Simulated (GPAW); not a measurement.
Crystal: Si.

```
Si
1.0
     0.00000    2.72185    2.72185
     2.72185    0.00000    2.72185
     2.72185    2.72185    0.00000
Si
2
Direct
  0.50000 0.50000 0.50000
  0.75000 0.75000 0.75000
```

```yaml
Program: GPAW 26.7.0
Task: relaxation of cell and atoms
Functional: RPBE
Potentials_or_basis: the program's PAW data sets (release 1.2.1) made for this functional
Cutoff: 600 eV
Basis: pw
k_mesh: 8 × 8 × 8
Occupations: fermi-dirac, width 0.05 eV
Spin: no spin polarisation
```

At the start: pressure 3.2 GPa; volume 20.16 Å³/atom.

Q: Where does the relaxation end?

A: Over 12 steps the energy falls by 7.0 meV/atom and the volume is 20.90 Å³/atom (+3.6 %); space group Fd-3m (No. 227, to 0.05 Å).

The path:
```csv
step,energy change (eV),largest force (eV/Å),pressure (GPa),volume (Å³)
1,0.0000,0.0000,3.22,40.33
2,-0.0045,0.0000,2.63,40.58
3,-0.0104,0.0000,1.59,41.03
4,-0.0139,0.0000,0.33,41.61
5,-0.0128,0.0000,-0.90,42.23
6,-0.0129,0.0000,-0.86,42.21
7,-0.0131,0.0000,-0.79,42.17
8,-0.0133,0.0000,-0.69,42.12
9,-0.0136,0.0000,-0.56,42.05
10,-0.0138,0.0000,-0.40,41.97
11,-0.0140,0.0000,-0.23,41.89
12,-0.0141,0.0000,-0.05,41.79
```

Final structure:
```cif
data_structure
_symmetry_space_group_name_H-M 'P 1'
_symmetry_Int_Tables_number 1
_cell_length_a 3.8953
_cell_length_b 3.8953
_cell_length_c 3.8953
_cell_angle_alpha 60.000
_cell_angle_beta 60.000
_cell_angle_gamma 60.000
_cell_volume 41.79
loop_
_atom_site_label
_atom_site_type_symbol
_atom_site_fract_x
_atom_site_fract_y
_atom_site_fract_z
_atom_site_occupancy
Si1 Si 0.50000 0.50000 0.50000 1
Si2 Si 0.75000 0.75000 0.75000 1
```

Caveat: the real-space grid changes only in steps as the cell moves.

The RPBE cell relaxation behind this (2 atoms in its input) took 84 s of wall time on one thread of Arm Neoverse V1. The host was shared with other jobs.
